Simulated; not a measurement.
# An interface of Pd on Pt, part 2 of 3

The task, for Pt: relax bulk Pd, strain Pd to the base's plane, then build the interface, and read its line-up and energy.

DFT r2SCAN, scalar-relativistic, plane waves, PAW. The steps go on from the part before.

### 5 Pd strained to the base's plane

The COD entry's cell or inner coordinates are ideal or old and differ from later refinements, so a difference from it is no clean test against experiment.

The (111) plane of Pd is fitted to the (111) plane of Pt, a strain of +0.8 % along x and +0.8 % along y; the third vector and the atoms relax.

Contents of input.yaml:

```yaml
crystal:
  lattice:
    - [2.7861568204, 0.0, 0.0]
    - [-1.3930784102, 2.4128825854, 0.0]
    - [1.3930784102, 0.8042941951, 2.2331334068]
  atoms:
    - { symbol: Pd, position: [0.0, 0.0, 0.0] }
basis:
  ecutwfc: 500
kpoints:
  mp_grid: { grid: [15, 15, 15] }
hamiltonian:
  xc: r2scan
scf:
  occupations: { method: gaussian, width: 0.1 }
output:
  forces: true
  stress: true
  eigenvalues: true
relax:
  adjacent_minimum: "off"
  f_tol: 0.01
  max_steps: 50
  cell: { fix: [a, b, gamma], stress_tol: 0.1 }
```

Command:

```
dft run input.yaml --threads 2 --pin off --max-ram 6144MiB --backend cpu --events-out ev --progress --plain --runs-dir out
```

What it wrote:

```text
Warning: RAYON_NUM_THREADS=2 ignored (pool sized by the plan → 2); use --threads N
Engine: dft, x86_64-unknown-linux-gnu
Pseudopotentials: kind: paw
Pseudopotential: Pd, paw, valence charge 18, recommended cutoff 500 eV (meta_gga), Pd.paw
Functional definition: r2SCAN
  parameter k0 = 0.174
  parameter k1 = 0.065
  parameter a1 = 4.9479
  exchange = r2scan_x(k0 = k0, k1 = k1, a1 = a1)
  correlation = r2scan_c
Crystal: 1 atoms, lattice volume = 15.013 Å³
Basis set: ecut = 500 eV, 357 PW (Γ), exchange–correlation on 96×96×96 points (64 copies of the dense FFT grid, shifted against one another)
Bands: 13, of which v1, the nominal top of the filled ones, is band 9 counted from 1 (8 counted from 0)
Symmetry: 12 space group operations
Space group: R-3m (ITA 166), of the structure as read, at distance tolerance 2.5e-5 Å
k-points: 344 of 3375
Non-local potential: Pd, projectors of the file, l = 0: 2, l = 1: 2, l = 2: 2, l = 3: 1
PAW form: soft (Blöchl's): semilocal exchange-correlation on the pseudo side does not see the compensation charge
PAW frozen core: Pd, regenerated for the run's functional (the file was generated under x = pbe(κ = 0.804, μ = 0.2195149727645171), c = pbe(β = 0.06672455060314922))
PAW one-centre angular grid: Pd, 590 points (default); XC on 160 Gauss nodes
Initial density: superposition of atomic densities (neutral atoms: chi_scale 0, normalization atom), corrected by the library's trained network
Initial wavefunctions: pseudopotential atomic-orbital guess
Functional: x = r2scan, c = r2scan; τ floored in thin density (d = 2e-4 eV/Å³)
SCF iter   1: F=—  HF=-6985.735379 eV  |F-HF|=—  |Δ(HF+E_count)|=         —  Δρ=2.04e-2  dr2=4.48e-2  dr2_τ=9.68e-3  ethr=1.77e-3  ⟨swp⟩=5.2  Hψ=26531  notcnv=0
preconditioner: auto → none  [metal: Δε(μ)=0.014 eV  Ē_g=14.760 eV  σ=0.100 eV  W_gap=0.08  n_scr=6 (ndim 8)  ℏωp=30.3 eV  f_vac=0.000  D(μ)=2.12/eV (n_scr^D=26)  sad-step TF]
SCF iter   2: F=—  HF=-6985.743388 eV  |F-HF|=—  |Δ(HF+E_count)|=   8.01e-3  Δρ=9.09e-3  dr2=3.95e-3  dr2_τ=1.05e-3  ethr=2.49e-4  ⟨swp⟩=2.0  Hψ=7854  notcnv=0
SCF iter   3: F=—  HF=-6985.745035 eV  |F-HF|=—  |Δ(HF+E_count)|=   1.65e-3  Δρ=4.46e-3  dr2=2.59e-3  dr2_τ=1.35e-4  ethr=2.19e-5  ⟨swp⟩=2.0  Hψ=7610  notcnv=0
SCF iter   4: F=—  HF=-6985.744669 eV  |F-HF|=—  |Δ(HF+E_count)|=   3.66e-4  Δρ=1.03e-3  dr2=1.67e-4  dr2_τ=4.30e-6  ethr=1.44e-5  ⟨swp⟩=2.0  Hψ=6014  notcnv=0
SCF iter   5: F=—  HF=-6985.744676 eV  |F-HF|=—  |Δ(HF+E_count)|=   6.22e-6  Δρ=3.53e-4  dr2=1.50e-5  dr2_τ=9.23e-7  ethr=9.26e-7  ⟨swp⟩=2.2  Hψ=6587  notcnv=0
SCF iter   6: F=—  HF=-6985.744678 eV  |F-HF|=—  |Δ(HF+E_count)|=   2.22e-6  Δρ=1.51e-4  dr2=3.01e-6  dr2_τ=1.19e-7  ethr=8.36e-8  ⟨swp⟩=1.0  Hψ=4486  notcnv=0
SCF iter   7: F=—  HF=-6985.744677 eV  |F-HF|=—  |Δ(HF+E_count)|=   5.22e-7  Δρ=6.81e-5  dr2=6.32e-7  dr2_τ=2.21e-8  ethr=1.67e-8  ⟨swp⟩=1.0  Hψ=4486  notcnv=0
SCF iter   8: F=-6985.744677 eV  HF=-6985.744677 eV  |F-HF|=2.18e-8  |Δ(HF+E_count)|=   1.18e-7  Δρ=1.62e-5  dr2=3.51e-8  dr2_τ=1.02e-9  ethr=5.56e-10  ⟨swp⟩=2.3  Hψ=15730  notcnv=0
SCF 1 converged in 8 iterations: F = -6985.744677 eV  dr2 = 3.51e-8
relax step   1: F+E_penalty+E_count = -6985.74467723 eV  Δ(F+E_penalty+E_count) = +0.000e0 eV  max|allowed force component| = 0.000e0 eV/Å  Δτ_max = 0.0000 Å  P = -1.272 GPa  Ω = 15.013 Å³  fix = [a, b, gamma]  reactions: a -2.005, b -2.005 GPa  (8 SCF iters, dr2 threshold 1.00e-7 eV, accepted)
Crystal: 1 atoms, lattice volume = 15.024 Å³
Basis set: ecut = 500 eV, 369 PW (Γ), exchange–correlation on 96×96×96 points (64 copies of the dense FFT grid, shifted against one another)
Initial density: handed on by an earlier stage of this run
Initial wavefunctions: those handed on with the density
iter 1 solved again at ethr=2.86e-8 eV; its pass at ethr=3.10e-3 eV (dr2=5.14e-6 eV) is discarded
SCF iter   1: F=—  HF=-6985.744630 eV  |F-HF|=—  |Δ(HF+E_count)|=         —  Δρ=2.55e-4  dr2=4.67e-6  dr2_τ=2.33e-5  ethr=2.86e-8  ⟨swp⟩=2.0  Hψ=29366  notcnv=0
preconditioner: auto → none  [metal: Δε(μ)=0.008 eV  Ē_g=14.709 eV  σ=0.100 eV  W_gap=0.05  n_scr=8 (ndim 8)  ℏωp=30.3 eV  f_vac=0.000  D(μ)=2.05/eV (n_scr^D=26)]
SCF iter   2: F=—  HF=-6985.744664 eV  |F-HF|=—  |Δ(HF+E_count)|=   3.37e-5  Δρ=1.77e-4  dr2=3.70e-6  dr2_τ=3.20e-7  ethr=2.59e-8  ⟨swp⟩=2.0  Hψ=7186  notcnv=0
SCF iter   3: F=—  HF=-6985.744663 eV  |F-HF|=—  |Δ(HF+E_count)|=   9.83e-7  Δρ=6.46e-5  dr2=2.79e-7  dr2_τ=2.30e-8  ethr=2.05e-8  ⟨swp⟩=2.4  Hψ=6394  notcnv=0
SCF iter   4: F=-6985.744663 eV  HF=-6985.744663 eV  |F-HF|=3.36e-8  |Δ(HF+E_count)|=   1.24e-8  Δρ=2.01e-5  dr2=5.12e-8  dr2_τ=2.49e-9  ethr=5.25e-10  ⟨swp⟩=5.0  Hψ=20273  notcnv=0
SCF 2 converged in 4 iterations: F = -6985.744663 eV  dr2 = 5.12e-8
relax step   2: F+E_penalty+E_count = -6985.74466263 eV  Δ(F+E_penalty+E_count) = +1.460e-5 eV  max|allowed force component| = 0.000e0 eV/Å  Δτ_max = 0.0000 Å  P = -1.418 GPa  Ω = 15.024 Å³  energy of the carried Pulay correction = -2.092e-5 eV  fix = [a, b, gamma]  reactions: a -2.115, b -2.115 GPa  (4 SCF iters, dr2 threshold 9.45e-8 eV, accepted)
Initial wavefunctions: pseudopotential atomic-orbital guess (no wavefunctions were taken with the density)
iter 1 solved again at ethr=4.42e-8 eV; its pass at ethr=3.10e-3 eV (dr2=7.95e-6 eV) is discarded
SCF iter   1: F=—  HF=-6985.744682 eV  |F-HF|=—  |Δ(HF+E_count)|=         —  Δρ=2.79e-5  dr2=4.98e-8  dr2_τ=7.37e-9  ethr=4.42e-8  ⟨swp⟩=2.2  Hψ=36560  notcnv=0
preconditioner: auto → none  [metal: Δε(μ)=0.009 eV  Ē_g=14.709 eV  σ=0.100 eV  W_gap=0.05  n_scr=8 (ndim 8)  ℏωp=30.3 eV  f_vac=0.000  D(μ)=2.05/eV (n_scr^D=26)]
SCF iter   2: F=—  HF=-6985.744683 eV  |F-HF|=—  |Δ(HF+E_count)|=   1.57e-6  Δρ=1.34e-5  dr2=6.90e-9  dr2_τ=6.91e-9  ethr=2.76e-10  ⟨swp⟩=2.1  Hψ=6421  notcnv=0
SCF iter   3: F=—  HF=-6985.744683 eV  |F-HF|=—  |Δ(HF+E_count)|=   5.54e-8  Δρ=7.74e-6  dr2=9.37e-10  dr2_τ=2.49e-9  ethr=3.84e-11  ⟨swp⟩=2.0  Hψ=6229  notcnv=0
SCF iter   4: F=—  HF=-6985.744684 eV  |F-HF|=—  |Δ(HF+E_count)|=   4.71e-8  Δρ=1.11e-6  dr2=2.52e-11  dr2_τ=4.54e-11  ethr=1.00e-12  ⟨swp⟩=3.0  Hψ=17770  notcnv=0
SCF iter   5: F=-6985.744684 eV  HF=-6985.744684 eV  |F-HF|=8.19e-12  |Δ(HF+E_count)|=  9.01e-10  Δρ=1.71e-7  dr2=2.09e-12  dr2_τ=1.75e-13  ethr=1.00e-12  ⟨swp⟩=4.0  Hψ=13748  notcnv=0
SCF 3 converged in 5 iterations: F = -6985.744684 eV  dr2 = 2.09e-12
relax step   3: F+E_penalty+E_count = -6985.74468351 eV  Δ(F+E_penalty+E_count) = -2.088e-5 eV  max|allowed force component| = 0.000e0 eV/Å  Δτ_max = 0.0000 Å  P = -1.417 GPa  Ω = 15.024 Å³  fix = [a, b, gamma]  reactions: a -2.114, b -2.114 GPa  stress off target by 2.06e-2 GPa on what of the cell is left free  SCF on the basis re-selected at this cell (its energy is not comparable with the rows above)  (5 SCF iters)
basis re-selected at this cell: Δ(F+E_penalty+E_count) = -2.088e-5 eV, ΔP = +0.001 GPa vs the last step (what re-selecting the basis moved, of the pressure what is left beyond the Pulay correction that the steps carried, after the strain that the cell walked since its last selection, with what the two solves' SCF thresholds leave and, on support functions, any second-order correction that the steps lacked; it is no measure of the basis error at this ecutwfc). This SCF's stress stands 2.06e-2 GPa from its target on what of the cell is left free (relax.cell.stress_tol is 1.00e-1 GPa) and its largest allowed force component is 0.00e0 eV/Å (relax.f_tol is 1.00e-2 eV/Å): within both
SCF converged after 5 iterations
Free energy (F): -6985.744684 eV
Harris-Foulkes:  -6985.744684 eV  (|F-HF|=8.19e-12)
Internal energy: -6985.734450 eV  (E = F + TS)
E sigma→0 (E₀):  -6985.739567 eV
Entropy (-TS):   -0.010234 eV (-10.234 meV/atom)
Fermi energy:    19.085382 eV
--- Per-component energies (eV) ---
  E_band       = -162.122189
  E_kinetic    = 515.049182
  E_local      = -1778.848335  (includes V_loc(G=0)·N_el)
  E_nonlocal   = 217.678024
  E_hartree    = 723.450828
  E_xc         = -160.180100
  E_vxc        = -232.295167  (∫ρ·V_xc dr)
  E_paw        = -3772.057483  (= ΣΔE_a)
  E_vpaw       = -347.686411  (= ΣTr[D̂ρ^β])
  E_aug_tail   = 0.000108  (compensation charges beyond the density's cutoff)
  E_vtau       = 17.078701  (kinetic-family band-sum trace: ∫τ·v_τ [+ j·A + Jᵃ·Aᵃ] dr)
  E_ewald      = -2730.374587
  E_core_change = -0.452087  (= ΣΔE_core)
  E_smearing   = -0.010234  (= −TS)
  E_closure    = 0.000000  (closes the sum)
  Σ components = -6985.744684   (vs F -6985.744684, Δ=0.00e0)
--- Forces (eV/Å), atoms counted from 1 ---
  atom   1  Pd    -0.00000000    -0.00000000     0.00000000
  max |Σ_I F_I| component: 1.31e-31 eV/Å
--- Stress (GPa, compression-positive) ---
       -2.114487       0.000000       0.000000
        0.000000      -2.114487      -0.000000
        0.000000      -0.000000      -0.020638
  P = ⅓ Tr σ = -1.4165 GPa (-14.165 kbar)
--- Band table (eV; the first three rows and the last of 344) ---
  k-point 0: bands = ["-67.2864", "-31.9689", "-31.9549", "-31.9549", "12.1182", "16.2168", "16.2168", "16.3813", "17.8328", "17.8328", "36.8567", "41.4927", "41.4927"]
  k-point 1: bands = ["-67.2839", "-31.9876", "-31.9577", "-31.9577", "12.2884", "16.2817", "16.2817", "16.3180", "17.7987", "17.7987", "37.0462", "41.0130", "41.6784"]
  k-point 2: bands = ["-67.2768", "-32.0403", "-31.9657", "-31.9657", "12.7690", "16.1760", "16.4424", "16.4424", "17.7342", "17.7342", "37.4378", "39.0000", "42.1889"]
  k-point 343: bands = ["-67.2206", "-32.2749", "-32.1634", "-32.0820", "15.0217", "15.3061", "16.2130", "17.6305", "18.9761", "25.7278", "27.1395", "32.7119", "34.5114"]
--- Relaxed structure (2 steps of the walk, 2 accepted, 1 SCFs on fresh bases) ---
  F+E_penalty+E_count = -6985.74468351 eV   max|allowed force component| = 0.000e0 eV/Å   (the final SCF, on the basis selected at the relaxed cell)
  cell:  # Å, volume = 15.0244 Å³
    - [2.78615682040365, 5.286242469905503e-42, 3.9485062362167496e-53]
    - [-1.393078410201825, 2.4128825853968388, 1.8008153891037768e-11]
    - [1.393078410201825, 0.8042941951155999, 2.234886945174914]
  atoms:
    - { symbol: Pd, position: [0.0, 0.0, 0.0] }
```

It took 7.5 s on 2 threads of Intel Xeon Platinum 8488C (Sapphire Rapids), shared host; peak memory 0.5 GiB.

The steps of the relaxation:

```
step  energy from step 1 (eV/cell)  largest force component (eV/Å)  pressure (GPa)  volume (Å³)
   1                        0.0000                          0.0000           -1.27        15.01
   2                        0.0000                          0.0000           -1.42        15.02
   3                        0.0000                          0.0000           -1.42        15.02
```

Step 1 is the start. Step 3 repeats the geometry before it on a plane-wave basis chosen anew for that cell, so its energy need not be comparable with the rows above.

Lengths and angles in the start's conventional setting:

|  | before | after | change |
| --- | --- | --- | --- |
| a (Å) | 2.786 | 2.786 | 0.0 % |
| b (Å) | 2.786 | 2.786 | 0.0 % |
| c (Å) | 6.699 | 6.705 | +0.1 % |
| volume (Å³/atom) | 15.01 | 15.02 | +0.1 % |
| shortest distance (Å) | 2.752 | 2.754 | +0.1 % |
| space group (0.01 Å) | R-3m | R-3m | same |

The run keeps the 12 symmetry operations of the start, so it could not have lowered the symmetry.

The pressure that remains comes from the held plane.

### 6 Single point of the strained film

Contents of input.yaml:

```yaml
crystal:
  lattice:
    - [2.7861568204, 0.0, 0.0]
    - [-1.3930784102, 2.4128825854, 0.0]
    - [1.3930784102, 0.8042941951, 2.2348869452]
  atoms:
    - { symbol: Pd, position: [0.0, 0.0, 0.0] }
basis:
  ecutwfc: 500
kpoints:
  mp_grid: { grid: [15, 15, 15] }
hamiltonian:
  xc: r2scan
scf:
  occupations: { method: gaussian, width: 0.1 }
output:
  forces: true
  stress: true
  eigenvalues: true
```

Command:

```
dft run input.yaml --threads 2 --pin off --max-ram 6144MiB --backend cpu --events-out ev --progress --plain --runs-dir out
```

What it wrote, cut to the lines that bear on the results:

```text
Warning: RAYON_NUM_THREADS=2 ignored (pool sized by the plan → 2); use --threads N
[...]
[... 3 set-up lines as earlier in the session ...]
[...]
Crystal: 1 atoms, lattice volume = 15.024 Å³
Basis set: ecut = 500 eV, 369 PW (Γ), exchange–correlation on 96×96×96 points (64 copies of the dense FFT grid, shifted against one another)
[...]
--- Forces (eV/Å), atoms counted from 1 ---
  atom   1  Pd     0.00000000     0.00000000     0.00000000
[...]
--- Stress (GPa, compression-positive) ---
       -2.114553       0.000000      -0.000000
        0.000000      -2.114553      -0.000000
       -0.000000      -0.000000      -0.020659
  P = ⅓ Tr σ = -1.4166 GPa (-14.166 kbar)
--- Band table (eV; the first three rows and the last of 344) ---
  k-point 0: bands = ["-67.2861", "-31.9686", "-31.9546", "-31.9546", "12.1183", "16.2169", "16.2169", "16.3815", "17.8330", "17.8330", "36.8567", "41.4927", "41.4927"]
[...]
```

It took 2.6 s on 2 threads of Intel Xeon Platinum 8488C (Sapphire Rapids), shared host; peak memory 0.48 GiB.

### 7 Changed: hubbard.sites [{species: Pd, l: d, u_eff: 5.0}], hubbard.double_counting amf, occupations.method cold, occupations.width 0.01, eigensolver.kind davidson

input.yaml, as its differences from that of step 6:

```diff
@@ -13,7 +13,9 @@
   xc: r2scan
+  hubbard: { sites: [{ species: Pd, l: d, u_eff: 5.0 }], double_counting: amf }
 scf:
-  occupations: { method: gaussian, width: 0.1 }
+  occupations: { method: cold, width: 0.01 }
+  eigensolver: { kind: davidson }
 output:
   forces: true
+  eigenvalues: true
   stress: true
-  eigenvalues: true
```

Command:

```
dft run input.yaml --threads 2 --pin off --max-ram 6144MiB --backend cpu --events-out ev --progress --plain --runs-dir out
```

What it wrote, cut to the lines that bear on the results:

```text
Warning: RAYON_NUM_THREADS=2 ignored (pool sized by the plan → 2); use --threads N
Pd: projections on atomic orbitals take those of the free atom [Ar 3d10] 4s2 4p6 4d10, of charge +0.00 (hamiltonian.pseudopotentials.projection_atoms); the dataset's partial waves leave at most 1.0e-5 of an orbital's norm unspanned inside its sphere
[...]
[... 2 set-up lines as earlier in the session ...]
[...]
  atom   1  Pd     0.00000000     0.00000000     0.00000000
[...]
--- Stress (GPa, compression-positive) ---
       -1.793119      -0.000000      -0.000000
        0.000000      -1.793119      -0.000000
       -0.000000      -0.000000      -0.643748
  P = ⅓ Tr σ = -1.4100 GPa (-14.100 kbar)
--- Band table (eV; the first three rows and the last of 344) ---
  k-point 0: bands = ["-67.2930", "-31.9790", "-31.9589", "-31.9589", "12.1169", "16.3552", "16.3552", "16.4798", "17.6351", "17.6351", "36.8449", "41.4926", "41.4926"]
[...]
Occupation matrices written to <dir>
```

Wall time 4.5 s (2 threads of Intel Xeon Platinum 8488C (Sapphire Rapids), shared host); peak memory 0.44 GiB.

```tsv
run	ending	energy change	pressure (GPa)	gap (eV)	force (eV/Å)	cycles	time
step 6	converged	0	-1.4	0.00	0.00	8	2.6 s
variant	converged	-21.4 meV/atom (σ→0) (Hubbard term changed: no physical gain or loss)	-1.4	0.00	0.00	8	4.5 s
```

Changing the Hubbard U, double counting of the Hubbard term, smearing and solver moves the energy by -21.4 meV/atom (σ→0 values). The U term adds an energy of its own, so the shift says nothing about which run is better. Cost: 4.5 s against 2.6 s.

### 8 Building the stack

4 atoms of Pd (111) lie on 4 atoms of Pt (111), repeated as a superlattice. The planes that meet are Pt and Pd at one interface, Pt and Pd at the other. The film continues the base's lattice.

The stack as built. Its planes from the bottom up:

```tsv
plane	atoms per cell	height over the lowest (Å)
1	Pt	0.00
2	Pt	2.27
3	Pt	4.55
4	Pt	6.82
5	Pd	9.08
6	Pd	11.31
7	Pd	13.55
8	Pd	15.78
```

(Part 2 of 3 ends here.)
